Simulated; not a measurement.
# F3GaH4OSi: single points with varied inputs

How do the results and run time of F3GaH4OSi respond when the settings are drawn wide?

Method: the settings change from run to run; program: unnamed code, Gaussian basis.

**1. The geometry**

The geometry comes from an earlier relaxation with PBE0-D4 in a triple-zeta def2 set; it is a stationary point, not always the lowest conformer.

10 atoms, charge 0, spin multiplicity 1.

Atoms are counted from 1 here; the program's logs count them from 0.

Bond lengths: F1–Ga2 1.742 Å, Ga2–F3 1.758 Å, Ga2–F4 1.750 Å, Ga2–O5 2.011 Å, O5–Si6 1.714 Å, O5–H7 0.963 Å, Si6–H8 1.475 Å, Si6–H9 1.471 Å, Si6–H10 1.482 Å. Angles: F1–Ga2–F3 116.9°, F1–Ga2–F4 117.4°, F1–Ga2–O5 106.1°, F3–Ga2–F4 119.1°, F3–Ga2–O5 92.3°, F4–Ga2–O5 97.2°, Ga2–O5–Si6 121.4°, Ga2–O5–H7 112.5°, Si6–O5–H7 117.4°, O5–Si6–H8 109.7°, O5–Si6–H9 105.4°, O5–Si6–H10 104.2°, H8–Si6–H9 113.8°, H8–Si6–H10 110.8°, H9–Si6–H10 112.3°.

**2. wB97X-V/def2-TZVPP**

Options: atoms shaken by 0.15 Å, a grid of angular degree 23, relativity set to none.

Contents of in.yaml:

```yaml
crystal:
  periodic: [false, false, false]
  atoms:
    - {symbol: F, position_ang: [-1.582766, -2.188385, 0.916075]}
    - {symbol: Ga, position_ang: [-0.374634, -1.553942, 0.073886]}
    - {symbol: F, position_ang: [1.011213, -1.360820, 0.782605]}
    - {symbol: F, position_ang: [-0.143500, -2.099790, -1.688470]}
    - {symbol: O, position_ang: [-0.610718, 0.452939, -0.174874]}
    - {symbol: Si, position_ang: [0.511349, 1.189367, 0.562561]}
    - {symbol: H, position_ang: [-0.793578, 0.335578, -1.158517]}
    - {symbol: H, position_ang: [1.992020, 1.296703, -0.089136]}
    - {symbol: H, position_ang: [0.299851, 0.968372, 1.859500]}
    - {symbol: H, position_ang: [0.184547, 2.660005, -0.308654]}
basis:
  gaussian: {orbitals: def2-TZVPP, final_grid: {core_spheres: 8, valence_spheres: 7, degree: 23}}
hamiltonian: {xc: {name: wB97X-V}, pseudopotentials: {relativity: none}}
```

Run with:

```sh
> dft run in.yaml --threads 4 --pin off --events-out ev --progress --plain --max-ram 11315MiB
```

The program printed:

```text
Functional definition: wB97X-V
  name "wB97X-V"
  cite "Mardirossian & Head-Gordon, Phys. Chem. Chem. Phys. 16, 9904 (2014) doi:10.1039/C3CP54374A"
  cite "Becke, J. Chem. Phys. 107, 8554 (1997) doi:10.1063/1.475007"
  cite "Vydrov & Van Voorhis, J. Chem. Phys. 133, 244103 (2010) doi:10.1063/1.3521275"
  parameter omega = 0.3/bohr
  parameter cx = 0.167
  parameter cx1 = 0.603
  parameter cx2 = 1.194
  parameter css0 = 0.556
  parameter css1 = -0.257
  parameter cos0 = 1.219
  parameter cos1 = -1.850
  parameter b = 6.0
  parameter c = 0.01
  exchange = spin_sum(e_x_unif_sr(omega)*poly(b97_u_x, 1 - cx, cx1, cx2)) + cx*exact_x_sr(omega) + exact_x_lr(omega)
  correlation = spin_sum(e_c_pw_same_spin*poly(b97_u_same, css0, css1))
      + integral(e_c_pw_opposite_spin*poly(b97_u_opposite, cos0, cos1)) + vv10(b, c)
1549 factors; their error is unknown
323 factors; integrals over basis functions are off by at most 1.2e-5 eV
mean field evaluation 1: about -70508.3359 eV, gradient 7.1e1 eV
mean field evaluation 2: about -70507.2721 eV, gradient 8.4e1 eV
mean field evaluation 4: about -70515.5694 eV, gradient 2.8e0 eV
mean field evaluation 8: about -70515.5865 eV, gradient 5.8e-2 eV
mean field evaluation 16: about -70515.7332 eV, gradient 2.1e-4 eV
mean field -70515.73319928 eV, -2591.4053977930 hartree, gradient 5.0e-5 eV, S^2 0.000000; 0 other end points of the search recorded, 0 dependent functions left out
reference -70515.73319697 eV, -2591.4053977079 hartree; 42, 42 occupied and 228, 228 virtual orbitals, 1549 factors
Total energy: -70515.73319697 eV, -2591.4053977079 hartree
```

Run time: 5.5 s. Hardware: 4 threads of Arm Neoverse V2, shared host; peak memory 0.78 GiB.

**3. RPA/def2-SVPD**

This run has finite nuclei, high accuracy.

Contents of in.yaml:

```yaml
crystal:
  periodic: [false, false, false]
  atoms:
    - {symbol: F, position_ang: [-1.862792, -2.116008, 0.711917]}
    - {symbol: Ga, position_ang: [-0.399143, -1.665593, -0.117582]}
    - {symbol: F, position_ang: [1.052794, -1.501885, 0.860469]}
    - {symbol: F, position_ang: [-0.246401, -2.135451, -1.796365]}
    - {symbol: O, position_ang: [-0.517173, 0.318747, -0.422072]}
    - {symbol: Si, position_ang: [0.533391, 1.409429, 0.379995]}
    - {symbol: H, position_ang: [-0.781023, 0.539019, -1.321555]}
    - {symbol: H, position_ang: [1.921451, 1.179616, -0.063017]}
    - {symbol: H, position_ang: [0.320906, 1.172906, 1.816473]}
    - {symbol: H, position_ang: [0.061092, 2.748021, -0.045262]}
basis:
  gaussian: {orbitals: def2-SVPD, nuclear_model: gaussian}
hamiltonian: {xc: {name: HF}}
correlation: {method: rpa}
accuracy: high
```

The command is unchanged.

The program printed:

```text
Functional definition: HF
  name "HF"
  cite "Fock, Z. Phys. 61, 126 (1930) doi:10.1007/BF01340294"
  parent pbe
  exchange = exact_x
  correlation = 0
3685 factors; integrals over basis functions are off by at most 4.3e-9 eV
mean field evaluation 1: about -70398.0623 eV, gradient 5.4e1 eV
mean field evaluation 2: about -70398.1378 eV, gradient 5.4e1 eV
mean field evaluation 4: about -70403.2402 eV, gradient 3.3e0 eV
mean field evaluation 8: about -70403.2844 eV, gradient 6.8e-2 eV
mean field evaluation 16: about -70403.2844 eV, gradient 7.2e-9 eV
mean field -70403.28437884 eV, -2587.2729798623 hartree, gradient 7.2e-9 eV, S^2 0.000000; 0 other end points of the search recorded, 0 dependent functions left out
18 core orbitals not correlated: weight in the atoms' cores, before any rotation towards them, 1.000 or more for the frozen orbitals, at most 0.000 for the correlated occupied ones
reference -70403.28437884 eV, -2587.2729798623 hartree; 24, 24 occupied and 144, 144 virtual orbitals, 3685 factors
Total energy: -70436.25299725 eV, -2588.4845542418 hartree
```

Run time: 12 s. Hardware: 4 threads of Arm Neoverse V2, shared host; peak memory 1.2 GiB.

**4. revPBE/def2-SVP**

Set apart from the defaults: charge +1, multiplicity 2, D3(BJ) with three-body dispersion, relativity set to none.

in.yaml: that of step 3 with these lines changed.

```diff
@@ -14,5 +14,5 @@
 basis:
-  gaussian: {orbitals: def2-SVPD, nuclear_model: gaussian}
-hamiltonian: {xc: {name: HF}}
-correlation: {method: rpa}
-accuracy: high
+  gaussian: {orbitals: def2-SVP}
+total_charge: 1
+magnetization: {spin_polarized: true, initial_magnetization: 1}
+hamiltonian: {xc: {name: revPBE}, dispersion: d3bjatm, pseudopotentials: {relativity: none}}
```

The command is unchanged.

The program printed, shortened:

```text
Functional definition: revPBE
  name "revPBE"
  cite "Zhang & Yang, Phys. Rev. Lett. 80, 890 (1998) doi:10.1103/PhysRevLett.80.890"
  cite "Perdew, Burke & Ernzerhof, Phys. Rev. Lett. 77, 3865 (1996) doi:10.1103/PhysRevLett.77.3865"
[...]
1370 factors; their error is unknown
[...]
mean field -70485.53260026 eV, -2590.2955462496 hartree, gradient 3.7e-6 eV, S^2 0.751652; 10 other end points of the search recorded, 0 dependent functions left out
reference -70485.53265693 eV, -2590.2955483322 hartree; 42, 41 occupied and 84, 85 virtual orbitals, 1370 factors
Total energy: -70485.99286581 eV, -2590.3124606965 hartree
```

Wall time 15 s (4 threads of Arm Neoverse V2, shared host).

⟨S²⟩ 0.752.

**5. HSE06/aug-cc-pVDZ**

Options: D4 dispersion, relativity set to scalar.

in.yaml: that of step 4 with these lines changed.

```diff
@@ -14,5 +14,4 @@
 basis:
-  gaussian: {orbitals: def2-SVP}
-total_charge: 1
-magnetization: {spin_polarized: true, initial_magnetization: 1}
-hamiltonian: {xc: {name: revPBE}, dispersion: d3bjatm, pseudopotentials: {relativity: none}}
+  gaussian: {orbitals: aug-cc-pVDZ}
+hamiltonian: {xc: {name: HSE06}, dispersion: d4, pseudopotentials: {relativity: scalar}}
+output: {forces: true}
```

The command is unchanged.

The program printed, shortened:

```text
Functional definition: HSE06
  name "HSE06"
  cite "Heyd, Scuseria & Ernzerhof, J. Chem. Phys. 118, 8207 (2003) doi:10.1063/1.1564060"
  cite "Krukau, Vydrov, Izmaylov & Scuseria, J. Chem. Phys. 125, 224106 (2006) doi:10.1063/1.2404663"
  cite "Heyd & Scuseria, J. Chem. Phys. 120, 7274 (2004) doi:10.1063/1.1668634"
  cite "Ernzerhof & Perdew, J. Chem. Phys. 109, 3313 (1998) doi:10.1063/1.476928"
  cite "Perdew, Burke & Ernzerhof, Phys. Rev. Lett. 77, 3865 (1996) doi:10.1103/PhysRevLett.77.3865"
  parent pbe
[...]
  # The whole range is PBE's own exchange, as in plane waves. The composition of these papers is wPBEh.
[...]
1868 factors; integrals over basis functions are off by at most 7.3e-4 eV
208 factors; integrals over basis functions are off by at most 7.4e-7 eV
[...]
Relativity: scalar
Atom 0 at    -1.862792    -2.116008     0.711917 Å, force    -0.157407    -0.043658     0.086838 eV/Å
Atom 1 at    -0.399143    -1.665593    -0.117582 Å, force     0.040525     0.024534     0.010220 eV/Å
Atom 2 at     1.052794    -1.501885     0.860469 Å, force     0.130106     0.027230     0.086355 eV/Å
Atom 3 at    -0.246401    -2.135451    -1.796365 Å, force     0.008440    -0.034295    -0.165737 eV/Å
Atom 4 at    -0.517173     0.318747    -0.422072 Å, force    -0.674566    -0.609756    -0.443218 eV/Å
Atom 5 at     0.533391     1.409429     0.379995 Å, force     0.593979     0.569724     0.432242 eV/Å
Atom 6 at    -0.781023     0.539019    -1.321555 Å, force    -0.003432    -0.000806    -0.070231 eV/Å
Atom 7 at     1.921451     1.179616    -0.063017 Å, force     0.184432    -0.054148    -0.065052 eV/Å
Atom 8 at     0.320906     1.172906     1.816473 Å, force    -0.041008    -0.049053     0.188913 eV/Å
Atom 9 at     0.061092     2.748021    -0.045262 Å, force    -0.081070     0.170227    -0.060331 eV/Å
Dipole moment:     0.117183     1.092580    -0.181964 e Å
```

Run time: 5.5 s. Hardware: 4 threads of Arm Neoverse V2, shared host; peak memory 0.76 GiB.

Largest force 1.012 eV/Å, dipole 5.35 D.

**6. revPBE/def2-SVP**

This run has atoms shaken by 0.03 Å, a grid of angular degree 11, the search for lower states set to full.

Contents of in.yaml:

```yaml
crystal:
  periodic: [false, false, false]
  atoms:
    - {symbol: F, position_ang: [-1.783494, -2.062159, 0.707649]}
    - {symbol: Ga, position_ang: [-0.364914, -1.660437, -0.137870]}
    - {symbol: F, position_ang: [1.032164, -1.483173, 0.826103]}
    - {symbol: F, position_ang: [-0.241794, -2.130595, -1.760402]}
    - {symbol: O, position_ang: [-0.511733, 0.339668, -0.468288]}
    - {symbol: Si, position_ang: [0.565688, 1.394105, 0.384954]}
    - {symbol: H, position_ang: [-0.752244, 0.513801, -1.291341]}
    - {symbol: H, position_ang: [1.938333, 1.198344, -0.098487]}
    - {symbol: H, position_ang: [0.319639, 1.176872, 1.841417]}
    - {symbol: H, position_ang: [0.059177, 2.796750, -0.048769]}
basis:
  gaussian: {orbitals: def2-SVP, final_grid: {core_spheres: 5, valence_spheres: 4, degree: 11}}
hamiltonian: {xc: {name: revPBE}}
scf: {lower_state_search: full}
```

Launched as before.

The program printed:

```text
Functional definition: revPBE
  name "revPBE"
  cite "Zhang & Yang, Phys. Rev. Lett. 80, 890 (1998) doi:10.1103/PhysRevLett.80.890"
  cite "Perdew, Burke & Ernzerhof, Phys. Rev. Lett. 77, 3865 (1996) doi:10.1103/PhysRevLett.77.3865"
  parameter kappa = 1.245
  parameter beta = 0.06672455060314922
  exchange = pbe_x(kappa = kappa, mu = beta*pi^2/3)
  correlation = pbe_c(beta = beta)
1370 factors; their error is unknown
mean field evaluation 1: about -70486.2668 eV, gradient 8.1e1 eV
mean field evaluation 2: about -70454.9259 eV, gradient 1.6e2 eV
mean field evaluation 4: about -70496.1530 eV, gradient 7.3e0 eV
mean field evaluation 8: about -70496.2239 eV, gradient 5.1e-1 eV
mean field evaluation 16: about -70496.1382 eV, gradient 7.6e-5 eV
mean field -70496.13821437 eV, -2590.6852953793 hartree, gradient 2.8e-5 eV, S^2 0.000000; 0 other end points of the search recorded, 0 dependent functions left out
reference -70496.13826433 eV, -2590.6852972155 hartree; 42, 42 occupied and 84, 84 virtual orbitals, 1370 factors
Total energy: -70496.13826433 eV, -2590.6852972155 hartree
```

It took 0.6 s on 4 threads of Arm Neoverse V2, shared host.

(Continued in part 2 of 2.)
